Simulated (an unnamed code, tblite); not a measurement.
# [Mn(bpy)2]2+ (C₂₀H₁₆MnN₄ (+2)): spin states and exact exchange, part 3 of 4

Is the sextet the ground state of [Mn(bpy)2]2+ (C₂₀H₁₆MnN₄ (+2))? Other spin states are computed and compared level by level.

unnamed code, Gaussian basis; as each input shows.

## 16. Relaxing the quartet

File in.yaml:

```yaml
crystal:
  periodic: [false, false, false]
  atoms:
    - {symbol: Mn, position_ang: [0.000719, 0.001760, -0.001011]}
    - {symbol: N, position_ang: [0.553590, 0.003960, 2.029550]}
    - {symbol: C, position_ang: [-0.291167, 0.006671, 3.077461]}
    - {symbol: C, position_ang: [0.154407, 0.010431, 4.396499]}
    - {symbol: C, position_ang: [1.531284, 0.011869, 4.630416]}
    - {symbol: C, position_ang: [2.410160, 0.008855, 3.545507]}
    - {symbol: C, position_ang: [1.897305, 0.004757, 2.243525]}
    - {symbol: C, position_ang: [2.752020, 0.000859, 1.031101]}
    - {symbol: C, position_ang: [4.150625, -0.002255, 1.076652]}
    - {symbol: C, position_ang: [4.877151, -0.006406, -0.115654]}
    - {symbol: C, position_ang: [4.194178, -0.007577, -1.333871]}
    - {symbol: C, position_ang: [2.802111, -0.004203, -1.310337]}
    - {symbol: N, position_ang: [2.098960, -0.000159, -0.162589]}
    - {symbol: H, position_ang: [-1.362091, 0.005670, 2.847530]}
    - {symbol: H, position_ang: [-0.565863, 0.012456, 5.217756]}
    - {symbol: H, position_ang: [1.922206, 0.015253, 5.651517]}
    - {symbol: H, position_ang: [3.486449, 0.009959, 3.722271]}
    - {symbol: H, position_ang: [4.678738, -0.001789, 2.030980]}
    - {symbol: H, position_ang: [5.970239, -0.008909, -0.090560]}
    - {symbol: H, position_ang: [4.725661, -0.010972, -2.288213]}
    - {symbol: H, position_ang: [2.225730, -0.004768, -2.241752]}
    - {symbol: N, position_ang: [-1.329269, 1.340615, -0.932450]}
    - {symbol: C, position_ang: [-1.262230, 2.683962, -0.880519]}
    - {symbol: C, position_ang: [-2.184038, 3.503722, -1.526046]}
    - {symbol: C, position_ang: [-3.213112, 2.899776, -2.251819]}
    - {symbol: C, position_ang: [-3.285353, 1.506536, -2.307665]}
    - {symbol: C, position_ang: [-2.326785, 0.739552, -1.636069]}
    - {symbol: C, position_ang: [-2.322711, -0.743806, -1.638286]}
    - {symbol: C, position_ang: [-3.277122, -1.514078, -2.312043]}
    - {symbol: C, position_ang: [-3.196755, -2.907057, -2.260876]}
    - {symbol: C, position_ang: [-2.163978, -3.507459, -1.537413]}
    - {symbol: C, position_ang: [-1.246769, -2.684524, -0.889389]}
    - {symbol: N, position_ang: [-1.321729, -1.341441, -0.936728]}
    - {symbol: H, position_ang: [-0.439195, 3.114530, -0.300046]}
    - {symbol: H, position_ang: [-2.092566, 4.590112, -1.458010]}
    - {symbol: H, position_ang: [-3.957487, 3.507792, -2.773093]}
    - {symbol: H, position_ang: [-4.086744, 1.029457, -2.873190]}
    - {symbol: H, position_ang: [-4.081582, -1.039788, -2.875545]}
    - {symbol: H, position_ang: [-3.937741, -3.517639, -2.783968]}
    - {symbol: H, position_ang: [-2.066202, -4.593521, -1.473010]}
    - {symbol: H, position_ang: [-0.421054, -3.112201, -0.310572]}
basis:
  gaussian: {orbitals: def2-SVP, fitting: {mean_field: def2-universal-jkfit}}
total_charge: 2
magnetization: {spin_polarized: true, initial_magnetization: 3}
hamiltonian: {xc: r2scan, dispersion: d4}
scf: {lower_state_search: "off"}
output: {orbitals: {seedname: orbitals}}
relax: {f_tol: 0.03, max_steps: 70}
```

The run is started by

```sh
> dft run in.yaml --threads 2 --pin off --events-out ev --progress --plain --max-ram 22528MiB --backend cuda --devices 0, --max-vram 18GiB
```

Standard output:

```text
Functional definition: r2SCAN
  name "r2SCAN"
  cite "Furness, Kaplan, Ning, Perdew & Sun, J. Phys. Chem. Lett. 11, 8208 (2020) doi:10.1021/acs.jpclett.0c02405"
  cite "Furness, Kaplan, Ning, Perdew & Sun, J. Phys. Chem. Lett. 11, 9248 (2020) doi:10.1021/acs.jpclett.0c03077"
  parent r2scan
  parameter k0 = 0.174
  parameter k1 = 0.065
  parameter a1 = 4.9479
  exchange = r2scan_x(k0 = k0, k1 = k1, a1 = a1)
  correlation = r2scan_c
these checks for a lower state are left out or cut short: stability, starts, cluster_reference, orbital_swaps, neighbouring_geometries, increment
2360 factors; integrals over basis functions are off by at most 2.2e-1 eV
mean field evaluation 1: about -58197.4600 eV, gradient 7.8e1 eV
mean field evaluation 2: about -58111.0506 eV, gradient 1.4e2 eV
mean field evaluation 4: about -58109.1997 eV, gradient 1.6e2 eV
mean field evaluation 8: about -58229.8384 eV, gradient 1.9e-1 eV
mean field evaluation 16: about -58230.1671 eV, gradient 1.3e-1 eV
mean field -58230.16714819 eV, -2139.9191728711 hartree, gradient 3.0e-6 eV, S^2 4.576382; 0 other end points of the search recorded, 0 dependent functions left out
the calculation of the forces begins
reference -58230.16717330 eV, -2139.9191737938 hartree; 95, 92 occupied and 352, 355 virtual orbitals, 2360 factors
relax step   1: F+E_penalty+E_count = -58230.65533863 eV  Δ(F+E_penalty+E_count) = +0.000e0 eV  max|allowed force component| = 6.314e-1 eV/Å  Δτ_max = 0.0000 Å  (113 SCF iters, accepted)
these checks for a lower state are left out or cut short: stability, starts, cluster_reference, orbital_swaps, neighbouring_geometries, increment
2360 factors; integrals over basis functions are off by at most 2.2e-1 eV
mean field evaluation 32: about -58230.2180 eV, gradient 3.5e-4 eV
mean field -58230.21798894 eV, -2139.9210412341 hartree, gradient 2.6e-6 eV, S^2 4.531295; 0 other end points of the search recorded, 0 dependent functions left out
the calculation of the forces begins
reference -58230.21801400 eV, -2139.9210421552 hartree; 95, 92 occupied and 352, 355 virtual orbitals, 2360 factors
relax step   2: F+E_penalty+E_count = -58230.70993479 eV  Δ(F+E_penalty+E_count) = -5.460e-2 eV  max|allowed force component| = 3.932e-1 eV/Å  Δτ_max = 0.0612 Å  (62 SCF iters, accepted)
these checks for a lower state are left out or cut short: stability, starts, cluster_reference, orbital_swaps, neighbouring_geometries, increment
2360 factors; integrals over basis functions are off by at most 2.2e-1 eV
mean field -58230.24056696 eV, -2139.9218709611 hartree, gradient 2.5e-6 eV, S^2 4.442016; 0 other end points of the search recorded, 0 dependent functions left out
the calculation of the forces begins
reference -58230.24059196 eV, -2139.9218718797 hartree; 95, 92 occupied and 352, 355 virtual orbitals, 2360 factors
relax step   3: F+E_penalty+E_count = -58230.73810108 eV  Δ(F+E_penalty+E_count) = -2.817e-2 eV  max|allowed force component| = 1.107e-1 eV/Å  Δτ_max = 0.0964 Å  (62 SCF iters, accepted)
[... from here on, the SCF cycles and remarks between the steps are left out ...]
relax step   4: F+E_penalty+E_count = -58230.73998701 eV  Δ(F+E_penalty+E_count) = -1.886e-3 eV  max|allowed force component| = 6.238e-2 eV/Å  Δτ_max = 0.0199 Å  (52 SCF iters, accepted)
relax step   5: F+E_penalty+E_count = -58230.74346756 eV  Δ(F+E_penalty+E_count) = -3.481e-3 eV  max|allowed force component| = 6.294e-2 eV/Å  Δτ_max = 0.0280 Å  (50 SCF iters, accepted)
relax step   6: F+E_penalty+E_count = -58230.75228921 eV  Δ(F+E_penalty+E_count) = -8.822e-3 eV  max|allowed force component| = 1.074e-1 eV/Å  Δτ_max = 0.0511 Å  (60 SCF iters, accepted)
relax step   7: F+E_penalty+E_count = -58230.77791821 eV  Δ(F+E_penalty+E_count) = -2.563e-2 eV  max|allowed force component| = 1.800e-1 eV/Å  Δτ_max = 0.0865 Å  (63 SCF iters, accepted)
relax step   8: F+E_penalty+E_count = -58230.84184188 eV  Δ(F+E_penalty+E_count) = -6.392e-2 eV  max|allowed force component| = 2.750e-1 eV/Å  Δτ_max = 0.1422 Å  (58 SCF iters, accepted)
relax step   9: F+E_penalty+E_count = -58230.95337285 eV  Δ(F+E_penalty+E_count) = -1.115e-1 eV  max|allowed force component| = 3.765e-1 eV/Å  Δτ_max = 0.1903 Å  (62 SCF iters, accepted)
relax step  10: F+E_penalty+E_count = -58231.08071650 eV  Δ(F+E_penalty+E_count) = -1.273e-1 eV  max|allowed force component| = 3.519e-1 eV/Å  Δτ_max = 0.1911 Å  (57 SCF iters, accepted)
relax step  11: F+E_penalty+E_count = -58231.18895266 eV  Δ(F+E_penalty+E_count) = -1.082e-1 eV  max|allowed force component| = 1.156e-1 eV/Å  Δτ_max = 0.1969 Å  (55 SCF iters, accepted)
relax step  12: F+E_penalty+E_count = -58231.26101434 eV  Δ(F+E_penalty+E_count) = -7.206e-2 eV  max|allowed force component| = 1.123e-1 eV/Å  Δτ_max = 0.1961 Å  (52 SCF iters, accepted)
relax step  13: F+E_penalty+E_count = -58231.31596387 eV  Δ(F+E_penalty+E_count) = -5.495e-2 eV  max|allowed force component| = 1.955e-1 eV/Å  Δτ_max = 0.1981 Å  (55 SCF iters, accepted)
relax step  14: F+E_penalty+E_count = -58231.36231341 eV  Δ(F+E_penalty+E_count) = -4.635e-2 eV  max|allowed force component| = 1.323e-1 eV/Å  Δτ_max = 0.1918 Å  (46 SCF iters, accepted)
relax step  15: F+E_penalty+E_count = -58231.39777186 eV  Δ(F+E_penalty+E_count) = -3.546e-2 eV  max|allowed force component| = 1.742e-1 eV/Å  Δτ_max = 0.1947 Å  (40 SCF iters, accepted)
relax step  16: F+E_penalty+E_count = -58231.42047838 eV  Δ(F+E_penalty+E_count) = -2.271e-2 eV  max|allowed force component| = 1.304e-1 eV/Å  Δτ_max = 0.1949 Å  (39 SCF iters, accepted)
relax step  17: F+E_penalty+E_count = -58231.43106868 eV  Δ(F+E_penalty+E_count) = -1.059e-2 eV  max|allowed force component| = 7.718e-2 eV/Å  Δτ_max = 0.1943 Å  (41 SCF iters, accepted)
relax step  18: F+E_penalty+E_count = -58231.43395977 eV  Δ(F+E_penalty+E_count) = -2.891e-3 eV  max|allowed force component| = 4.808e-2 eV/Å  Δτ_max = 0.0509 Å  (43 SCF iters, accepted)
these checks for a lower state are left out or cut short: stability, starts, cluster_reference, orbital_swaps, neighbouring_geometries, increment
2360 factors; integrals over basis functions are off by at most 2.2e-1 eV
mean field -58230.91556747 eV, -2139.9466767723 hartree, gradient 2.4e-6 eV, S^2 3.909600; 0 other end points of the search recorded, 0 dependent functions left out
the calculation of the forces begins
reference -58230.91559402 eV, -2139.9466777479 hartree; 95, 92 occupied and 352, 355 virtual orbitals, 2360 factors
relax step  19: F+E_penalty+E_count = -58231.43487863 eV  Δ(F+E_penalty+E_count) = -9.189e-4 eV  max|allowed force component| = 3.000e-2 eV/Å  Δτ_max = 0.0176 Å  (46 SCF iters, accepted)
Total energy: -58231.43490518 eV, -2139.9657620812 hartree
Atom 0 at     0.016727    -0.022138    -0.023669 Å, force    -0.004532    -0.000030     0.001726 eV/Å
Atom 1 at     0.550731     0.587937     1.771948 Å, force    -0.012479     0.012716     0.029997 eV/Å
Atom 2 at    -0.304297     1.015330     2.731718 Å, force     0.015443    -0.002521    -0.005617 eV/Å
Atom 3 at     0.103847     1.234407     4.042207 Å, force    -0.012213     0.007241    -0.004782 eV/Å
Atom 4 at     1.442836     1.009310     4.381916 Å, force     0.005844    -0.001861     0.009344 eV/Å
Atom 5 at     2.320612     0.540553     3.404645 Å, force     0.005501    -0.001415     0.013101 eV/Å
Atom 6 at     1.853056     0.318771     2.106398 Å, force     0.001283     0.000586    -0.007291 eV/Å
Atom 7 at     2.645025    -0.238618     1.013114 Å, force     0.003178    -0.000471     0.007273 eV/Å
Atom 8 at     4.032921    -0.405256     1.030984 Å, force     0.006597    -0.008892     0.000427 eV/Å
Atom 9 at     4.679592    -0.912184    -0.095559 Å, force     0.005624     0.002971    -0.001452 eV/Å
Atom 10 at     3.923359    -1.229417    -1.230263 Å, force    -0.001971     0.001371    -0.000969 eV/Å
Atom 11 at     2.545987    -1.050088    -1.191365 Å, force    -0.000582     0.001401    -0.007732 eV/Å
Atom 12 at     1.909189    -0.585220    -0.090855 Å, force     0.002410    -0.006385    -0.007707 eV/Å
Atom 13 at    -1.341750     1.182380     2.428979 Å, force     0.000180     0.000878     0.003898 eV/Å
Atom 14 at    -0.621169     1.581123     4.782890 Å, force     0.007259    -0.008342    -0.013772 eV/Å
Atom 15 at     1.794409     1.180682     5.403285 Å, force    -0.002423    -0.003456    -0.021977 eV/Å
Atom 16 at     3.360115     0.322917     3.657349 Å, force    -0.002006     0.000952    -0.000529 eV/Å
Atom 17 at     4.607733    -0.121225     1.914588 Å, force    -0.001500     0.000621    -0.003726 eV/Å
Atom 18 at     5.765234    -1.043376    -0.095829 Å, force    -0.014976     0.001432     0.002353 eV/Å
Atom 19 at     4.393651    -1.610357    -2.140046 Å, force    -0.008350     0.003773     0.006379 eV/Å
Atom 20 at     1.924525    -1.276808    -2.062627 Å, force     0.004265    -0.000055     0.005298 eV/Å
Atom 21 at    -1.539931     1.131582    -0.380572 Å, force    -0.003503     0.020957     0.002615 eV/Å
Atom 22 at    -1.669631     2.411069     0.044558 Å, force     0.006154    -0.005989    -0.023352 eV/Å
Atom 23 at    -2.687654     3.241506    -0.408752 Å, force    -0.004766     0.001075     0.021375 eV/Å
Atom 24 at    -3.613399     2.738177    -1.330005 Å, force    -0.008080     0.004108    -0.005713 eV/Å
Atom 25 at    -3.466780     1.431082    -1.793821 Å, force    -0.007763     0.004934    -0.004913 eV/Å
Atom 26 at    -2.411771     0.645815    -1.321017 Å, force    -0.000391    -0.006494     0.007850 eV/Å
Atom 27 at    -2.100627    -0.705729    -1.778962 Å, force    -0.000863     0.001836    -0.000702 eV/Å
Atom 28 at    -2.938123    -1.498653    -2.569354 Å, force    -0.002593     0.000176    -0.004397 eV/Å
Atom 29 at    -2.543016    -2.792310    -2.907856 Å, force     0.001725    -0.004166    -0.001962 eV/Å
Atom 30 at    -1.317343    -3.275847    -2.434280 Å, force     0.001532     0.004242     0.009037 eV/Å
Atom 31 at    -0.521435    -2.443428    -1.656391 Å, force    -0.003788     0.004104    -0.010977 eV/Å
Atom 32 at    -0.886920    -1.176782    -1.347605 Å, force    -0.002257    -0.020205    -0.016078 eV/Å
Atom 33 at    -0.928197     2.769588     0.764038 Å, force    -0.006174    -0.002472     0.007245 eV/Å
Atom 34 at    -2.753881     4.266940    -0.036559 Å, force     0.005868    -0.013703    -0.008706 eV/Å
Atom 35 at    -4.431337     3.364857    -1.696009 Å, force     0.010630    -0.010286     0.001043 eV/Å
Atom 36 at    -4.155790     1.031169    -2.540225 Å, force     0.001967     0.002808    -0.000069 eV/Å
Atom 37 at    -3.904298    -1.113730    -2.901602 Å, force     0.006334    -0.000417     0.002875 eV/Å
Atom 38 at    -3.190916    -3.424070    -3.522202 Å, force     0.013003     0.015036     0.012254 eV/Å
Atom 39 at    -0.978965    -4.289566    -2.661831 Å, force     0.001141     0.008044     0.006976 eV/Å
Atom 40 at     0.437673    -2.790390    -1.261323 Å, force    -0.004727    -0.004101     0.001355 eV/Å
Dipole moment:     0.006074    -0.011243    -0.007506 e Å
Checks for a lower state left out: stability, starts, cluster_reference, orbital_swaps, neighbouring_geometries, increment
```

It took 2.3 min on 1 × H100 (card shared with other runs) with 2 threads of AMD EPYC 7R13, shared host.

Relaxation path:

| step | energy from step 1 (eV) | largest force component (eV/Å) |
| --- | --- | --- |
| 1 | 0.0000 | 0.6314 |
| 2 | -0.0546 | 0.3932 |
| 3 | -0.0828 | 0.1107 |
| 4 | -0.0846 | 0.0624 |
| 5 | -0.0881 | 0.0629 |
| 6 | -0.0969 | 0.1074 |
| 7 | -0.1226 | 0.1800 |
| 8 | -0.1865 | 0.2750 |
| 9 | -0.2980 | 0.3765 |
| 10 | -0.4254 | 0.3519 |
| 11 | -0.5336 | 0.1156 |
| 12 | -0.6057 | 0.1123 |
| 13 | -0.6606 | 0.1955 |
| 14 | -0.7070 | 0.1323 |
| 15 | -0.7424 | 0.1742 |
| 16 | -0.7651 | 0.1304 |
| 17 | -0.7757 | 0.0772 |
| 18 | -0.7786 | 0.0481 |
| 19 | -0.7795 | 0.0300 |

Close pairs (by a distance rule), those that changed most:

| bond | before (Å) | after (Å) | change (Å) |
| --- | --- | --- | --- |
| Mn1–N22 | 2.105 | 1.970 | -0.134 |
| Mn1–N2 | 2.104 | 1.970 | -0.134 |
| Mn1–N33 | 2.104 | 1.975 | -0.129 |
| Mn1–N13 | 2.104 | 1.976 | -0.129 |
| C7–C8 | 1.483 | 1.461 | -0.023 |
| C27–C28 | 1.483 | 1.461 | -0.023 |
| C28–N33 | 1.361 | 1.372 | +0.011 |
| N22–C27 | 1.361 | 1.371 | +0.011 |

## 17. Quartet, first pass, PBE0-D4/def2-SVP

File in.yaml:

```yaml
crystal:
  periodic: [false, false, false]
  atoms:
    - {symbol: Mn, position_ang: [0.016727, -0.022138, -0.023669]}
    - {symbol: N, position_ang: [0.550731, 0.587937, 1.771948]}
    - {symbol: C, position_ang: [-0.304297, 1.015330, 2.731718]}
    - {symbol: C, position_ang: [0.103847, 1.234407, 4.042207]}
    - {symbol: C, position_ang: [1.442836, 1.009310, 4.381916]}
    - {symbol: C, position_ang: [2.320612, 0.540553, 3.404645]}
    - {symbol: C, position_ang: [1.853056, 0.318771, 2.106398]}
    - {symbol: C, position_ang: [2.645025, -0.238618, 1.013114]}
    - {symbol: C, position_ang: [4.032921, -0.405256, 1.030984]}
    - {symbol: C, position_ang: [4.679592, -0.912184, -0.095559]}
    - {symbol: C, position_ang: [3.923359, -1.229417, -1.230263]}
    - {symbol: C, position_ang: [2.545987, -1.050088, -1.191365]}
    - {symbol: N, position_ang: [1.909189, -0.585220, -0.090855]}
    - {symbol: H, position_ang: [-1.341750, 1.182380, 2.428979]}
    - {symbol: H, position_ang: [-0.621169, 1.581123, 4.782890]}
    - {symbol: H, position_ang: [1.794409, 1.180682, 5.403285]}
    - {symbol: H, position_ang: [3.360115, 0.322917, 3.657349]}
    - {symbol: H, position_ang: [4.607733, -0.121225, 1.914588]}
    - {symbol: H, position_ang: [5.765234, -1.043376, -0.095829]}
    - {symbol: H, position_ang: [4.393651, -1.610357, -2.140046]}
    - {symbol: H, position_ang: [1.924525, -1.276808, -2.062627]}
    - {symbol: N, position_ang: [-1.539931, 1.131582, -0.380572]}
    - {symbol: C, position_ang: [-1.669631, 2.411069, 0.044558]}
    - {symbol: C, position_ang: [-2.687654, 3.241506, -0.408752]}
    - {symbol: C, position_ang: [-3.613399, 2.738177, -1.330005]}
    - {symbol: C, position_ang: [-3.466780, 1.431082, -1.793821]}
    - {symbol: C, position_ang: [-2.411771, 0.645815, -1.321017]}
    - {symbol: C, position_ang: [-2.100627, -0.705729, -1.778962]}
    - {symbol: C, position_ang: [-2.938123, -1.498653, -2.569354]}
    - {symbol: C, position_ang: [-2.543016, -2.792310, -2.907856]}
    - {symbol: C, position_ang: [-1.317343, -3.275847, -2.434280]}
    - {symbol: C, position_ang: [-0.521435, -2.443428, -1.656391]}
    - {symbol: N, position_ang: [-0.886920, -1.176782, -1.347605]}
    - {symbol: H, position_ang: [-0.928197, 2.769588, 0.764038]}
    - {symbol: H, position_ang: [-2.753881, 4.266940, -0.036559]}
    - {symbol: H, position_ang: [-4.431337, 3.364857, -1.696009]}
    - {symbol: H, position_ang: [-4.155790, 1.031169, -2.540225]}
    - {symbol: H, position_ang: [-3.904298, -1.113730, -2.901602]}
    - {symbol: H, position_ang: [-3.190916, -3.424070, -3.522202]}
    - {symbol: H, position_ang: [-0.978965, -4.289566, -2.661831]}
    - {symbol: H, position_ang: [0.437673, -2.790390, -1.261323]}
basis:
  gaussian: {orbitals: def2-SVP, fitting: {mean_field: def2-universal-jkfit}, initial_orbitals: start.molden}
total_charge: 2
magnetization: {spin_polarized: true, initial_magnetization: 3}
hamiltonian: {xc: pbe0, dispersion: d4}
output: {orbitals: {seedname: orbitals}}
```

The command is unchanged.

Standard output, cut to the lines that bear on the results:

```text
Functional definition: PBE0
  name "PBE0"
  cite "Adamo & Barone, J. Chem. Phys. 110, 6158 (1999) doi:10.1063/1.478522"
  cite "Perdew, Burke & Ernzerhof, Phys. Rev. Lett. 77, 3865 (1996) doi:10.1103/PhysRevLett.77.3865"
  parent pbe
[...]
2360 factors; integrals over basis functions are off by at most 2.2e-1 eV
[...]
mean field -58209.34452664 eV, -2139.1539556432 hartree, gradient 9.6e-6 eV, S^2 3.771500; 7 other end points of the search recorded, 0 dependent functions left out
reference -58209.34458733 eV, -2139.1539578734 hartree; 95, 92 occupied and 352, 355 virtual orbitals, 2360 factors
Total energy: -58210.87675834 eV, -2139.2102641195 hartree
```

It took 17 s on 1 × H100 (card shared with other runs) with 2 threads of AMD EPYC 7R13, shared host.

From the report: HOMO -12.01 eV, LUMO -8.97 eV (over both spins); ⟨S²⟩ 3.772 (pure: 3.75).

## 18. Quartet, GFN1-xTB

Tight binding, by tblite at 300 K electronic temperature and without a spin-polarisation term:

```python
tblite.interface.Calculator('GFN1-xTB', numbers, positions, charge=2, uhf=3).singlepoint()
```

Energy -1770.0294 eV.

## 19. Quartet, GFN2-xTB

Tight binding, by tblite at 300 K electronic temperature and without a spin-polarisation term:

```python
tblite.interface.Calculator('GFN2-xTB', numbers, positions, charge=2, uhf=3).singlepoint()
```

Energy -1759.3697 eV.

## 20. Quartet, PBE0-D4/def2-TZVP

Changes to in.yaml since step 17:

```diff
@@ -45,3 +45,3 @@
 basis:
-  gaussian: {orbitals: def2-SVP, fitting: {mean_field: def2-universal-jkfit}, initial_orbitals: start.molden}
+  gaussian: {orbitals: def2-TZVP, fitting: {mean_field: def2-universal-jkfit}, initial_orbitals: start.molden}
 total_charge: 2
@@ -49,2 +49,3 @@
 hamiltonian: {xc: pbe0, dispersion: d4}
+scf: {omitted_lower_state_checks: [starts]}
 output: {orbitals: {seedname: orbitals}}
```

The command is unchanged.

Standard output, cut to the lines that bear on the results:

```text
Functional definition: PBE0
  name "PBE0"
  cite "Adamo & Barone, J. Chem. Phys. 110, 6158 (1999) doi:10.1063/1.478522"
  cite "Perdew, Burke & Ernzerhof, Phys. Rev. Lett. 77, 3865 (1996) doi:10.1103/PhysRevLett.77.3865"
  parent pbe
[...]
2360 factors; integrals over basis functions are off by at most 3.9e-1 eV
[...]
mean field -58241.50555994 eV, -2140.3358518174 hartree, gradient 5.5e-6 eV, S^2 3.773171; 0 other end points of the search recorded, 0 dependent functions left out
reference -58241.50562305 eV, -2140.3358541367 hartree; 95, 92 occupied and 790, 793 virtual orbitals, 2360 factors
Total energy: -58243.03779406 eV, -2140.3921603827 hartree
Checks for a lower state left out: starts
```

Wall time 18 s (1 × H100 (card shared with other runs) with 2 threads of AMD EPYC 7R13, shared host); peak host memory 1.5 GiB.

Report: HOMO -11.94 eV, LUMO -8.97 eV (over both spins); ⟨S²⟩ 3.773 (pure: 3.75).

## 21. Quartet, PBE-D4/def2-TZVP

Changes to in.yaml since step 20:

```diff
@@ -48,3 +48,3 @@
 magnetization: {spin_polarized: true, initial_magnetization: 3}
-hamiltonian: {xc: pbe0, dispersion: d4}
+hamiltonian: {xc: pbe, dispersion: d4}
 scf: {omitted_lower_state_checks: [starts]}
```

Launched as before.

Standard output, cut to the lines that bear on the results:

```text
Functional definition: PBE
  name "PBE"
  cite "Perdew, Burke & Ernzerhof, Phys. Rev. Lett. 77, 3865 (1996) doi:10.1103/PhysRevLett.77.3865"
  parent pbe
[...]
2360 factors; integrals over basis functions are off by at most 3.9e-1 eV
[...]
mean field -58239.79209564 eV, -2140.2728831657 hartree, gradient 6.1e-6 eV, S^2 3.859785; 0 other end points of the search recorded, 0 dependent functions left out
reference -58239.79217868 eV, -2140.2728862175 hartree; 95, 92 occupied and 790, 793 virtual orbitals, 2360 factors
Total energy: -58241.56063107 eV, -2140.3378756442 hartree
Checks for a lower state left out: starts
```

It took 13 s on 1 × H100 (card shared with other runs) with 2 threads of AMD EPYC 7R13, shared host; peak host memory 1.5 GiB.

Report: HOMO -10.72 eV, LUMO -10.37 eV (over both spins); ⟨S²⟩ 3.860 (pure: 3.75).

[end of part 3 of 4]
